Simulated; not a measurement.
# SbS2NCl6: one candidate structure, part 2 of 3

Aim: relax SbS2NCl6 from this start, structure reported for this formula (Immm, No. 71), and see where it ends.

DFT PBE, scalar-relativistic, plane waves, PAW.

**3. Coarse relaxation**

Input file input.yaml:

```yaml
crystal:
  lattice:
    - [-3.535, 3.988, 4.6495]
    - [3.535, -3.988, 4.6495]
    - [3.535, 3.988, -4.6495]
  atoms:
    - { symbol: Sb, position: [0.0, 0.0, 0.0] }
    - { symbol: S, position: [0.3166, 0.5, 0.8166] }
    - { symbol: S, position: [0.6834, 0.5, 0.1834] }
    - { symbol: "N", position: [0.5, 0.5, 0.0] }
    - { symbol: Cl, position: [0.7053, 0.0, 0.7053] }
    - { symbol: Cl, position: [0.2947, 0.0, 0.2947] }
    - { symbol: Cl, position: [0.8222, 0.5833, 0.7611] }
    - { symbol: Cl, position: [0.1778, 0.9389, 0.7611] }
    - { symbol: Cl, position: [0.8222, 0.0611, 0.2389] }
    - { symbol: Cl, position: [0.1778, 0.4167, 0.2389] }
basis:
  ecutwfc: 420
kpoints:
  mp_grid: { grid: [4, 4, 4] }
hamiltonian:
  xc: pbe
scf:
  occupations: { method: gaussian, width: 0.1 }
  lower_state_search: "off"
output:
  forces: true
  stress: true
  eigenvalues: true
relax:
  adjacent_minimum: "off"
  f_tol: 0.04
  max_steps: 70
  cell: { stress_tol: 0.4 }
```

On the command line:

```
$ dft run input.yaml --threads 1 --pin off --max-ram 2560MiB --backend cpu --events-out ev --progress --plain --runs-dir out
```

What it wrote:

```text
Warning: RAYON_NUM_THREADS=1 ignored (pool sized by the plan → 1); use --threads N
Engine: dft, aarch64-unknown-linux-gnu
Pseudopotentials: kind: paw
Pseudopotential: Sb, paw, valence charge 15, recommended cutoff 420 eV (normal), Sb.paw
Pseudopotential: S, paw, valence charge 6, recommended cutoff 420 eV (normal), S.paw
Pseudopotential: N, paw, valence charge 5, recommended cutoff 420 eV (normal), N.paw
Pseudopotential: Cl, paw, valence charge 7, recommended cutoff 420 eV (normal), Cl.paw
Functional definition: PBE
  parameter kappa = 0.804
  parameter beta = 0.06672455060314922
  exchange = pbe_x(kappa = kappa, mu = beta*pi^2/3)
  correlation = pbe_c(beta = beta)
Crystal: 10 atoms, lattice volume = 262.187 Å³
Basis set: ecut = 420 eV, 5125 PW (Γ), exchange–correlation on 96×96×96 points (8 copies of the dense FFT grid, shifted against one another)
Bands: 47, of which v1, the nominal top of the filled ones, is band 37 counted from 1 (36 counted from 0)
Symmetry: 8 space group operations
Space group: Immm (ITA 71), of the structure as read, at distance tolerance 6.4e-5 Å
k-points: 18 of 64
Non-local potential: Sb, projectors of the file, l = 0: 2, l = 1: 2, l = 2: 2, l = 3: 2
Non-local potential: S, projectors of the file, l = 0: 2, l = 1: 2, l = 2: 2
Non-local potential: N, projectors of the file, l = 0: 2, l = 1: 2, l = 2: 1
Non-local potential: Cl, projectors of the file, l = 0: 2, l = 1: 2, l = 2: 2
PAW form: soft (Blöchl's): semilocal exchange-correlation on the pseudo side does not see the compensation charge
PAW one-centre angular grid: Sb, 590 points (default); XC on 64 Gauss nodes
PAW one-centre angular grid: S, 110 points (default); XC on 64 Gauss nodes
PAW one-centre angular grid: N, 110 points (default); XC on 64 Gauss nodes
PAW one-centre angular grid: Cl, 110 points (default); XC on 64 Gauss nodes
Initial density: superposition of atomic densities (neutral atoms: chi_scale 0, normalization atom), corrected by the library's trained network
Initial wavefunctions: pseudopotential atomic-orbital guess
Functional: x = pbe(κ = 0.804, μ = 0.2195149727645171), c = pbe(β = 0.06672455060314922)
SCF iter   1: F=—  HF=-15152.592385 eV  |F-HF|=—  |Δ(HF+E_count)|=         —  Δρ=1.15e-3  dr2=2.07e-3  ethr=1.77e-3  ⟨swp⟩=10.4  Hψ=4638  notcnv=0  defer=25
preconditioner: auto → Resta (q_TF=auto, 2.210 Å⁻¹)  ε∞=3.8  [insulator: Δε(μ)=1.884 eV  Ē_g=10.778 eV  σ=0.100 eV  W_gap=1.00  n_scr=50 (ndim 8)  ℏωp=18.1 eV  f_vac=0.061  D(μ)=0.00/eV (n_scr^D=0)  ε∞_Penn≈3.8]
SCF iter   2: F=—  HF=-15152.585130 eV  |F-HF|=—  |Δ(HF+E_count)|=   7.26e-3  Δρ=7.57e-4  dr2=1.40e-3  ethr=2.79e-6  ⟨swp⟩=2.7  Hψ=1570  notcnv=0  defer=27
SCF iter   3: F=—  HF=-15152.585137 eV  |F-HF|=—  |Δ(HF+E_count)|=   6.72e-6  Δρ=3.68e-4  dr2=1.79e-4  ethr=1.89e-6  ⟨swp⟩=2.0  Hψ=1034  notcnv=0  defer=27
SCF iter   4: F=—  HF=-15152.585754 eV  |F-HF|=—  |Δ(HF+E_count)|=   6.18e-4  Δρ=9.93e-5  dr2=2.51e-5  ethr=2.42e-7  ⟨swp⟩=2.0  Hψ=1476  notcnv=0  defer=27
SCF iter   5: F=—  HF=-15152.585730 eV  |F-HF|=—  |Δ(HF+E_count)|=   2.42e-5  Δρ=5.11e-5  dr2=7.58e-6  ethr=3.39e-8  ⟨swp⟩=2.7  Hψ=1414  notcnv=0  defer=27
SCF iter   6: F=—  HF=-15152.585731 eV  |F-HF|=—  |Δ(HF+E_count)|=   5.37e-7  Δρ=7.35e-6  dr2=2.45e-7  ethr=1.02e-8  ⟨swp⟩=2.3  Hψ=1432  notcnv=0  defer=27
SCF iter   7: F=-15152.585731 eV  HF=-15152.585731 eV  |F-HF|=3.36e-8  |Δ(HF+E_count)|=   7.20e-8  Δρ=4.15e-6  dr2=6.09e-8  ethr=1.35e-10  ⟨swp⟩=14.3  Hψ=4203  notcnv=0
SCF 1 converged in 7 iterations: F = -15152.585731 eV  dr2 = 6.09e-8
relax step   1: F+E_penalty+E_count = -15152.58573075 eV  Δ(F+E_penalty+E_count) = +0.000e0 eV  max|allowed force component| = 2.689e0 eV/Å  Δτ_max = 0.0000 Å  P = +4.610 GPa  Ω = 262.187 Å³  (7 SCF iters, dr2 threshold 1.00e-7 eV, accepted)
Crystal: 10 atoms, lattice volume = 292.764 Å³
Basis set: ecut = 420 eV, 5725 PW (Γ), exchange–correlation on 96×96×96 points (8 copies of the dense FFT grid, shifted against one another)
Initial density: handed on by an earlier stage of this run
Initial wavefunctions: those handed on with the density
iter 1 solved again at ethr=2.69e-4 eV; its pass at ethr=3.10e-3 eV (dr2=1.99e-1 eV) is discarded
SCF iter   1: F=—  HF=-15152.914235 eV  |F-HF|=—  |Δ(HF+E_count)|=         —  Δρ=6.57e-3  dr2=1.89e-1  ethr=2.69e-4  ⟨swp⟩=2.7  Hψ=4023  notcnv=0
preconditioner: auto → Resta (q_TF=auto, 2.169 Å⁻¹)  ε∞=3.7  [insulator: Δε(μ)=1.613 eV  Ē_g=10.346 eV  σ=0.100 eV  W_gap=1.00  n_scr=58 (ndim 8)  ℏωp=17.1 eV  f_vac=0.123  D(μ)=0.00/eV (n_scr^D=0)  ε∞_Penn≈3.7]
SCF iter   2: F=—  HF=-15152.871277 eV  |F-HF|=—  |Δ(HF+E_count)|=   4.30e-2  Δρ=3.37e-3  dr2=3.05e-2  ethr=2.55e-4  ⟨swp⟩=2.8  Hψ=1590  notcnv=0
SCF iter   3: F=—  HF=-15152.865173 eV  |F-HF|=—  |Δ(HF+E_count)|=   6.10e-3  Δρ=1.47e-3  dr2=7.08e-3  ethr=4.13e-5  ⟨swp⟩=2.0  Hψ=1224  notcnv=0
SCF iter   4: F=—  HF=-15152.864042 eV  |F-HF|=—  |Δ(HF+E_count)|=   1.13e-3  Δρ=3.78e-4  dr2=4.20e-4  ethr=9.57e-6  ⟨swp⟩=2.2  Hψ=1234  notcnv=0
SCF iter   5: F=—  HF=-15152.864218 eV  |F-HF|=—  |Δ(HF+E_count)|=   1.76e-4  Δρ=1.06e-4  dr2=4.22e-5  ethr=5.68e-7  ⟨swp⟩=2.7  Hψ=1393  notcnv=0
SCF iter   6: F=—  HF=-15152.864271 eV  |F-HF|=—  |Δ(HF+E_count)|=   5.31e-5  Δρ=2.87e-5  dr2=3.68e-6  ethr=5.70e-8  ⟨swp⟩=2.0  Hψ=1257  notcnv=0
SCF iter   7: F=-15152.864275 eV  HF=-15152.864275 eV  |F-HF|=2.29e-7  |Δ(HF+E_count)|=   3.83e-6  Δρ=9.31e-6  dr2=4.01e-7  ethr=1.35e-9  ⟨swp⟩=13.1  Hψ=4494  notcnv=0
SCF 2 converged in 7 iterations: F = -15152.864275 eV  dr2 = 4.01e-7
relax step   2: F+E_penalty+E_count = -15152.86427521 eV  Δ(F+E_penalty+E_count) = -2.785e-1 eV  max|allowed force component| = 1.397e0 eV/Å  Δτ_max = 0.0322 Å  P = +0.598 GPa  Ω = 292.764 Å³  energy of the carried Pulay correction = -8.288e-3 eV  (7 SCF iters, dr2 threshold 1.00e-6 eV, accepted)
Crystal: 10 atoms, lattice volume = 295.659 Å³
Basis set: ecut = 420 eV, 5797 PW (Γ), exchange–correlation on 96×96×96 points (8 copies of the dense FFT grid, shifted against one another)
iter 1 solved again at ethr=2.70e-5 eV; its pass at ethr=3.10e-3 eV (dr2=2.00e-2 eV) is discarded
SCF iter   1: F=—  HF=-15152.901921 eV  |F-HF|=—  |Δ(HF+E_count)|=         —  Δρ=2.63e-3  dr2=1.99e-2  ethr=2.70e-5  ⟨swp⟩=2.2  Hψ=3989  notcnv=0
preconditioner: auto → Resta (q_TF=auto, 2.166 Å⁻¹)  ε∞=3.7  [insulator: Δε(μ)=1.628 eV  Ē_g=10.281 eV  σ=0.100 eV  W_gap=1.00  n_scr=58 (ndim 8)  ℏωp=17.0 eV  f_vac=0.119  D(μ)=0.00/eV (n_scr^D=0)  ε∞_Penn≈3.7]
SCF iter   2: F=—  HF=-15152.898232 eV  |F-HF|=—  |Δ(HF+E_count)|=   3.69e-3  Δρ=1.22e-3  dr2=4.05e-3  ethr=2.69e-5  ⟨swp⟩=2.0  Hψ=1539  notcnv=0
SCF iter   3: F=—  HF=-15152.897454 eV  |F-HF|=—  |Δ(HF+E_count)|=   7.78e-4  Δρ=5.35e-4  dr2=5.18e-4  ethr=5.47e-6  ⟨swp⟩=2.0  Hψ=1080  notcnv=0
SCF iter   4: F=—  HF=-15152.897349 eV  |F-HF|=—  |Δ(HF+E_count)|=   1.04e-4  Δρ=9.45e-5  dr2=3.10e-5  ethr=7.00e-7  ⟨swp⟩=2.0  Hψ=1174  notcnv=0
SCF iter   5: F=—  HF=-15152.897356 eV  |F-HF|=—  |Δ(HF+E_count)|=   7.29e-6  Δρ=2.86e-5  dr2=3.62e-6  ethr=4.19e-8  ⟨swp⟩=2.0  Hψ=1422  notcnv=0
SCF iter   6: F=-15152.897358 eV  HF=-15152.897358 eV  |F-HF|=2.74e-7  |Δ(HF+E_count)|=   1.72e-6  Δρ=8.10e-6  dr2=3.24e-7  ethr=1.35e-9  ⟨swp⟩=9.9  Hψ=4079  notcnv=0
SCF 3 converged in 6 iterations: F = -15152.897358 eV  dr2 = 3.24e-7
relax step   3: F+E_penalty+E_count = -15152.89735843 eV  Δ(F+E_penalty+E_count) = -3.308e-2 eV  max|allowed force component| = 2.939e-1 eV/Å  Δτ_max = 0.0178 Å  P = +0.099 GPa  Ω = 295.659 Å³  energy of the carried Pulay correction = -9.026e-3 eV  (6 SCF iters, dr2 threshold 1.00e-6 eV, accepted)
Crystal: 10 atoms, lattice volume = 296.559 Å³
Basis set: ecut = 420 eV, 5809 PW (Γ), exchange–correlation on 96×96×96 points (8 copies of the dense FFT grid, shifted against one another)
iter 1 solved again at ethr=1.16e-5 eV; its pass at ethr=3.10e-3 eV (dr2=8.62e-3 eV) is discarded
SCF iter   1: F=—  HF=-15152.901160 eV  |F-HF|=—  |Δ(HF+E_count)|=         —  Δρ=2.23e-3  dr2=8.62e-3  ethr=1.16e-5  ⟨swp⟩=2.6  Hψ=4763  notcnv=0
preconditioner: auto → Resta (q_TF=auto, 2.165 Å⁻¹)  ε∞=3.7  [insulator: Δε(μ)=1.655 eV  Ē_g=10.264 eV  σ=0.100 eV  W_gap=1.00  n_scr=58 (ndim 8)  ℏωp=17.0 eV  f_vac=0.124  D(μ)=0.00/eV (n_scr^D=0)  ε∞_Penn≈3.7]
SCF iter   2: F=—  HF=-15152.899251 eV  |F-HF|=—  |Δ(HF+E_count)|=   1.91e-3  Δρ=1.09e-3  dr2=2.19e-3  ethr=1.16e-5  ⟨swp⟩=2.0  Hψ=900  notcnv=0
SCF iter   3: F=—  HF=-15152.898894 eV  |F-HF|=—  |Δ(HF+E_count)|=   3.57e-4  Δρ=5.04e-4  dr2=6.89e-4  ethr=2.96e-6  ⟨swp⟩=2.2  Hψ=1224  notcnv=0
SCF iter   4: F=—  HF=-15152.898781 eV  |F-HF|=—  |Δ(HF+E_count)|=   1.14e-4  Δρ=9.34e-5  dr2=3.83e-5  ethr=9.32e-7  ⟨swp⟩=2.0  Hψ=1105  notcnv=0
SCF iter   5: F=—  HF=-15152.898789 eV  |F-HF|=—  |Δ(HF+E_count)|=   7.87e-6  Δρ=3.80e-5  dr2=5.68e-6  ethr=5.18e-8  ⟨swp⟩=2.1  Hψ=1118  notcnv=0
SCF iter   6: F=-15152.898791 eV  HF=-15152.898791 eV  |F-HF|=2.31e-7  |Δ(HF+E_count)|=   2.26e-6  Δρ=1.03e-5  dr2=6.67e-7  ethr=1.35e-9  ⟨swp⟩=10.6  Hψ=4410  notcnv=0
SCF 4 converged in 6 iterations: F = -15152.898791 eV  dr2 = 6.67e-7
relax step   4: F+E_penalty+E_count = -15152.89879106 eV  Δ(F+E_penalty+E_count) = -1.433e-3 eV  max|allowed force component| = 1.033e-1 eV/Å  Δτ_max = 0.0447 Å  P = -0.021 GPa  Ω = 296.559 Å³  energy of the carried Pulay correction = -9.254e-3 eV  (6 SCF iters, dr2 threshold 1.00e-6 eV, accepted)
Crystal: 10 atoms, lattice volume = 296.089 Å³
Basis set: ecut = 420 eV, 5801 PW (Γ), exchange–correlation on 96×96×96 points (8 copies of the dense FFT grid, shifted against one another)
iter 1 solved again at ethr=1.14e-6 eV; its pass at ethr=3.10e-3 eV (dr2=8.45e-4 eV) is discarded
SCF iter   1: F=—  HF=-15152.902827 eV  |F-HF|=—  |Δ(HF+E_count)|=         —  Δρ=7.79e-4  dr2=1.12e-3  ethr=1.14e-6  ⟨swp⟩=3.2  Hψ=4426  notcnv=0
preconditioner: auto → Resta (q_TF=auto, 2.165 Å⁻¹)  ε∞=3.7  [insulator: Δε(μ)=1.649 eV  Ē_g=10.273 eV  σ=0.100 eV  W_gap=1.00  n_scr=58 (ndim 8)  ℏωp=17.0 eV  f_vac=0.124  D(μ)=0.00/eV (n_scr^D=0)  ε∞_Penn≈3.7]
SCF iter   2: F=—  HF=-15152.902540 eV  |F-HF|=—  |Δ(HF+E_count)|=   2.87e-4  Δρ=3.86e-4  dr2=3.08e-4  ethr=1.14e-6  ⟨swp⟩=2.0  Hψ=1414  notcnv=0
SCF iter   3: F=—  HF=-15152.902479 eV  |F-HF|=—  |Δ(HF+E_count)|=   6.10e-5  Δρ=1.90e-4  dr2=1.29e-4  ethr=4.16e-7  ⟨swp⟩=2.0  Hψ=1378  notcnv=0
SCF iter   4: F=—  HF=-15152.902455 eV  |F-HF|=—  |Δ(HF+E_count)|=   2.40e-5  Δρ=4.05e-5  dr2=6.37e-6  ethr=1.75e-7  ⟨swp⟩=2.0  Hψ=1080  notcnv=0
SCF iter   5: F=—  HF=-15152.902457 eV  |F-HF|=—  |Δ(HF+E_count)|=   1.54e-6  Δρ=1.27e-5  dr2=6.87e-7  ethr=8.60e-9  ⟨swp⟩=2.6  Hψ=1335  notcnv=0
SCF iter   6: F=-15152.902457 eV  HF=-15152.902457 eV  |F-HF|=7.97e-9  |Δ(HF+E_count)|=   3.37e-7  Δρ=3.98e-6  dr2=8.27e-8  ethr=9.01e-10  ⟨swp⟩=8.3  Hψ=3734  notcnv=0
SCF 5 converged in 6 iterations: F = -15152.902457 eV  dr2 = 8.27e-8
relax step   5: F+E_penalty+E_count = -15152.90245725 eV  Δ(F+E_penalty+E_count) = -3.666e-3 eV  max|allowed force component| = 1.658e-2 eV/Å  Δτ_max = 0.0115 Å  P = +0.012 GPa  Ω = 296.089 Å³  energy of the carried Pulay correction = -9.135e-3 eV  (6 SCF iters, dr2 threshold 6.67e-7 eV, accepted)
Basis set: ecut = 420 eV, 5801 PW (Γ), exchange–correlation on 100×100×100 points (8 copies of the dense FFT grid, shifted against one another)
Initial wavefunctions: pseudopotential atomic-orbital guess (no wavefunctions were taken with the density)
iter 1 solved again at ethr=7.15e-7 eV; its pass at ethr=3.10e-3 eV (dr2=5.29e-4 eV) is discarded
SCF iter   1: F=—  HF=-15152.919325 eV  |F-HF|=—  |Δ(HF+E_count)|=         —  Δρ=2.84e-4  dr2=4.97e-5  ethr=7.15e-7  ⟨swp⟩=3.3  Hψ=6698  notcnv=0
preconditioner: auto → Resta (q_TF=auto, 2.165 Å⁻¹)  ε∞=3.7  [insulator: Δε(μ)=1.649 eV  Ē_g=10.274 eV  σ=0.100 eV  W_gap=1.00  n_scr=58 (ndim 8)  ℏωp=17.0 eV  f_vac=0.124  D(μ)=0.00/eV (n_scr^D=0)  ε∞_Penn≈3.7]
SCF iter   2: F=—  HF=-15152.919547 eV  |F-HF|=—  |Δ(HF+E_count)|=   2.22e-4  Δρ=1.42e-4  dr2=1.83e-5  ethr=6.72e-8  ⟨swp⟩=2.0  Hψ=1107  notcnv=0
SCF iter   3: F=—  HF=-15152.919605 eV  |F-HF|=—  |Δ(HF+E_count)|=   5.85e-5  Δρ=7.14e-5  dr2=2.42e-6  ethr=2.47e-8  ⟨swp⟩=2.0  Hψ=1081  notcnv=0
SCF iter   4: F=—  HF=-15152.919520 eV  |F-HF|=—  |Δ(HF+E_count)|=   8.53e-5  Δρ=5.16e-6  dr2=3.00e-8  ethr=3.27e-9  ⟨swp⟩=2.0  Hψ=1312  notcnv=0
SCF iter   5: F=-15152.919520 eV  HF=-15152.919520 eV  |F-HF|=3.86e-10  |Δ(HF+E_count)|=   3.29e-8  Δρ=7.31e-7  dr2=1.70e-9  ethr=8.65e-12  ⟨swp⟩=10.6  Hψ=4107  notcnv=0
SCF 6 converged in 5 iterations: F = -15152.919520 eV  dr2 = 1.70e-9
relax step   6: F+E_penalty+E_count = -15152.91952013 eV  Δ(F+E_penalty+E_count) = -1.706e-2 eV  max|allowed force component| = 1.584e-2 eV/Å  Δτ_max = 0.0000 Å  P = +0.083 GPa  Ω = 296.089 Å³  stress off target by 1.18e-1 GPa  SCF on the basis re-selected at this cell (its energy is not comparable with the rows above)  (5 SCF iters)
basis re-selected at this cell: Δ(F+E_penalty+E_count) = -1.706e-2 eV, ΔP = +0.071 GPa vs the last step (what re-selecting the basis moved, of the pressure what is left beyond the Pulay correction that the steps carried, after the strain that the cell walked since its last selection, with what the two solves' SCF thresholds leave and, on support functions, any second-order correction that the steps lacked; it is no measure of the basis error at this ecutwfc). The dense FFT grid was sized anew with the basis: this SCF ran on 50×50×50 points, the steps before it on 48×48×48, so part of this shift can come from that change (see relax.cell in the input reference). This SCF's stress stands 1.18e-1 GPa from its target on what of the cell is left free (relax.cell.stress_tol is 4.00e-1 GPa) and its largest allowed force component is 1.58e-2 eV/Å (relax.f_tol is 4.00e-2 eV/Å): within both
SCF converged after 5 iterations
Free energy (F): -15152.919520 eV
Harris-Foulkes:  -15152.919520 eV  (|F-HF|=3.86e-10)
Internal energy: -15152.919520 eV  (E = F + TS)
E sigma→0 (E₀):  -15152.919520 eV
Fermi energy:    1.418390 eV
--- Per-component energies (eV) ---
  E_band       = -596.595525
  E_kinetic    = 1506.015736
  E_local      = -5324.463228  (includes V_loc(G=0)·N_el)
  E_nonlocal   = 643.665381
  E_hartree    = 2079.054864
  E_xc         = -1025.682510
  E_vxc        = -1066.331985  (∫ρ·V_xc dr)
  E_paw        = -9864.051176  (= ΣΔE_a)
  E_vpaw       = -513.590661  (= ΣTr[D̂ρ^β])
  E_aug_tail   = 0.000643  (compensation charges beyond the density's cutoff)
  E_ewald      = -3167.459230
  E_smearing   = -0.000000  (= −TS)
  E_closure    = -0.000000  (closes the sum)
  Σ components = -15152.919520   (vs F -15152.919520, Δ=0.00e0)
--- Forces (eV/Å), atoms counted from 1 ---
  atom   1  Sb     0.00000000     0.00000000     0.00000000
  atom   2  S      0.00000000     0.00045675     0.00000000
  atom   3  S      0.00000000    -0.00045675     0.00000000
  atom   4  N      0.00000000     0.00000000     0.00000000
  atom   5  Cl     0.00000000    -0.01583809     0.00000000
  atom   6  Cl     0.00000000     0.01583809     0.00000000
  atom   7  Cl     0.00818573     0.00000000     0.00708829
  atom   8  Cl     0.00818573    -0.00000000    -0.00708829
  atom   9  Cl    -0.00818573    -0.00000000     0.00708829
  atom  10  Cl    -0.00818573     0.00000000    -0.00708829
  max |Σ_I F_I| component: 5.20e-18 eV/Å
--- Stress (GPa, compression-positive) ---
        0.056482       0.000000       0.000000
        0.000000       0.074741       0.000000
        0.000000       0.000000       0.118177
  P = ⅓ Tr σ = 0.0831 GPa (0.831 kbar)
--- Band table (eV; the first three rows and the last of 18) ---
  k-point 0: bands = ["-28.3777", "-28.3760", "-28.3223", "-28.3167", "-28.3165", "-19.1465", "-14.5218", "-13.9288", "-12.7374", "-12.7329", "-12.6883", "-12.3355", "-12.3056", "-7.9073", "-7.2347", "-5.5981", "-5.0157", "-4.9928", "-3.2295", "-3.0608", "-2.8407", "-1.7265", "-1.5088", "-1.2849", "-0.9931", "-0.6546", "-0.3681", "-0.3315", "-0.2606", "-0.0896", "-0.0259", "0.0086", "0.0173", "0.0322", "0.4447", "0.4784", "0.5939", "2.2429", "2.4648", "2.6109", "5.5742", "6.0381", "6.5280", "7.1739", "7.3544", "8.1169", "8.8350"]
  k-point 1: bands = ["-28.3777", "-28.3760", "-28.3223", "-28.3167", "-28.3165", "-19.1463", "-14.5241", "-13.8952", "-12.7738", "-12.7436", "-12.7240", "-12.3248", "-12.2879", "-7.8902", "-7.1597", "-5.6090", "-4.9948", "-4.9880", "-3.1502", "-3.0991", "-3.0805", "-1.4449", "-1.3557", "-1.1758", "-0.7965", "-0.7479", "-0.6116", "-0.5990", "-0.2391", "-0.1733", "-0.0847", "-0.0677", "0.0342", "0.0742", "0.3198", "0.3631", "0.4992", "2.4708", "2.4968", "2.6359", "5.6346", "6.4392", "6.4725", "6.8284", "7.6320", "7.9949", "9.1532"]
  k-point 2: bands = ["-28.3777", "-28.3760", "-28.3223", "-28.3167", "-28.3165", "-19.1461", "-14.5238", "-13.8647", "-12.8316", "-12.7720", "-12.7092", "-12.3454", "-12.2484", "-7.8900", "-7.0603", "-5.6192", "-4.9836", "-4.9762", "-3.3761", "-3.1263", "-2.9379", "-1.3003", "-1.2264", "-1.1133", "-0.7864", "-0.6627", "-0.4854", "-0.4771", "-0.4027", "-0.3843", "-0.3644", "-0.0958", "-0.0877", "0.0542", "0.2500", "0.2602", "0.4098", "2.4393", "2.4737", "3.0362", "5.6594", "6.1820", "6.6688", "6.9208", "7.6272", "8.2817", "9.2944"]
  k-point 17: bands = ["-28.3777", "-28.3760", "-28.3223", "-28.3167", "-28.3165", "-19.1461", "-14.5226", "-13.8867", "-12.7675", "-12.7569", "-12.6898", "-12.3877", "-12.2804", "-7.9034", "-7.1396", "-5.6088", "-4.9878", "-4.9740", "-3.1007", "-3.0310", "-2.8322", "-1.4936", "-1.2985", "-1.2362", "-0.8846", "-0.6510", "-0.5834", "-0.4340", "-0.4175", "-0.3102", "-0.3096", "-0.1817", "-0.0954", "-0.0779", "0.3672", "0.4147", "0.4922", "2.3679", "2.5529", "2.5747", "5.3072", "6.5251", "6.9398", "7.1856", "7.7436", "8.6302", "9.3200"]
--- Relaxed structure (5 steps of the walk, 5 accepted, 1 SCFs on fresh bases) ---
  F+E_penalty+E_count = -15152.91952013 eV   max|allowed force component| = 1.584e-2 eV/Å   (the final SCF, on the basis selected at the relaxed cell)
  cell:  # Å, volume = 296.0891 Å³
    - [-3.63074954959453, 4.100858846875273, 4.971543734892597]
    - [3.63074954959453, -4.100858846875273, 4.971543734892597]
    - [3.63074954959453, 4.100858846875273, -4.971543734892597]
  atoms:
    - { symbol: Sb, position: [-3.756833980930925e-22, 6.38674653858045e-21, -3.129882987976841e-20] }
    - { symbol: S, position: [0.3164183612897122, 0.5000000000000001, 0.8164183612897123] }
    - { symbol: S, position: [0.6835816387102878, 0.5, 0.18358163871028785] }
    - { symbol: N, position: [0.5, 0.5, -3.129882987976841e-20] }
    - { symbol: Cl, position: [0.7065940516487232, 6.38674653858128e-21, 0.7065940516487232] }
    - { symbol: Cl, position: [0.29340594835127687, 6.386746538580615e-21, 0.29340594835127687] }
    - { symbol: Cl, position: [0.8293525304619552, 0.5911651709629844, 0.7618126405010293] }
    - { symbol: Cl, position: [0.17064746953804483, 0.932460110039074, 0.7618126405010294] }
    - { symbol: Cl, position: [0.8293525304619552, 0.06753988996092603, 0.2381873594989708] }
    - { symbol: Cl, position: [0.17064746953804477, 0.4088348290370157, 0.2381873594989709] }
```

Run time: 95 s. Hardware: 1 thread of Arm Neoverse V1, shared host; peak memory 0.59 GiB.

The steps of the relaxation:

| step | energy from step 1 (eV/cell) | largest force component (eV/Å) | pressure (GPa) | volume (Å³) |
| --- | --- | --- | --- | --- |
| 1 | 0.0000 | 2.6895 | 4.61 | 262.19 |
| 2 | -0.2785 | 1.3972 | 0.60 | 292.76 |
| 3 | -0.3116 | 0.2939 | 0.10 | 295.66 |
| 4 | -0.3131 | 0.1033 | -0.02 | 296.56 |
| 5 | -0.3167 | 0.0166 | 0.01 | 296.09 |
| 6 | -0.3338 | 0.0158 | 0.08 | 296.09 |

Step 1 is the start. Step 6 repeats the geometry before it on a plane-wave basis chosen anew for that cell, so its energy need not be comparable with the rows above.

Lengths and angles in the start's conventional setting:

|  | before | after | change |
| --- | --- | --- | --- |
| a (Å) | 7.070 | 7.261 | +2.7 % |
| b (Å) | 7.976 | 8.202 | +2.8 % |
| c (Å) | 9.299 | 9.943 | +6.9 % |
| volume (Å³/atom) | 26.22 | 29.61 | +12.9 % |
| shortest distance (Å) | 1.463 | 1.506 | +2.9 % |
| space group (0.01 Å) | Immm | Immm | same |

The end holds layers, chains or molecules that no bond joins, and this functional has no dispersion term, so the space between them comes out too large.

The run keeps the 8 symmetry operations of the start, so it could not have lowered the symmetry.

(Part 2 of 3 ends here.)
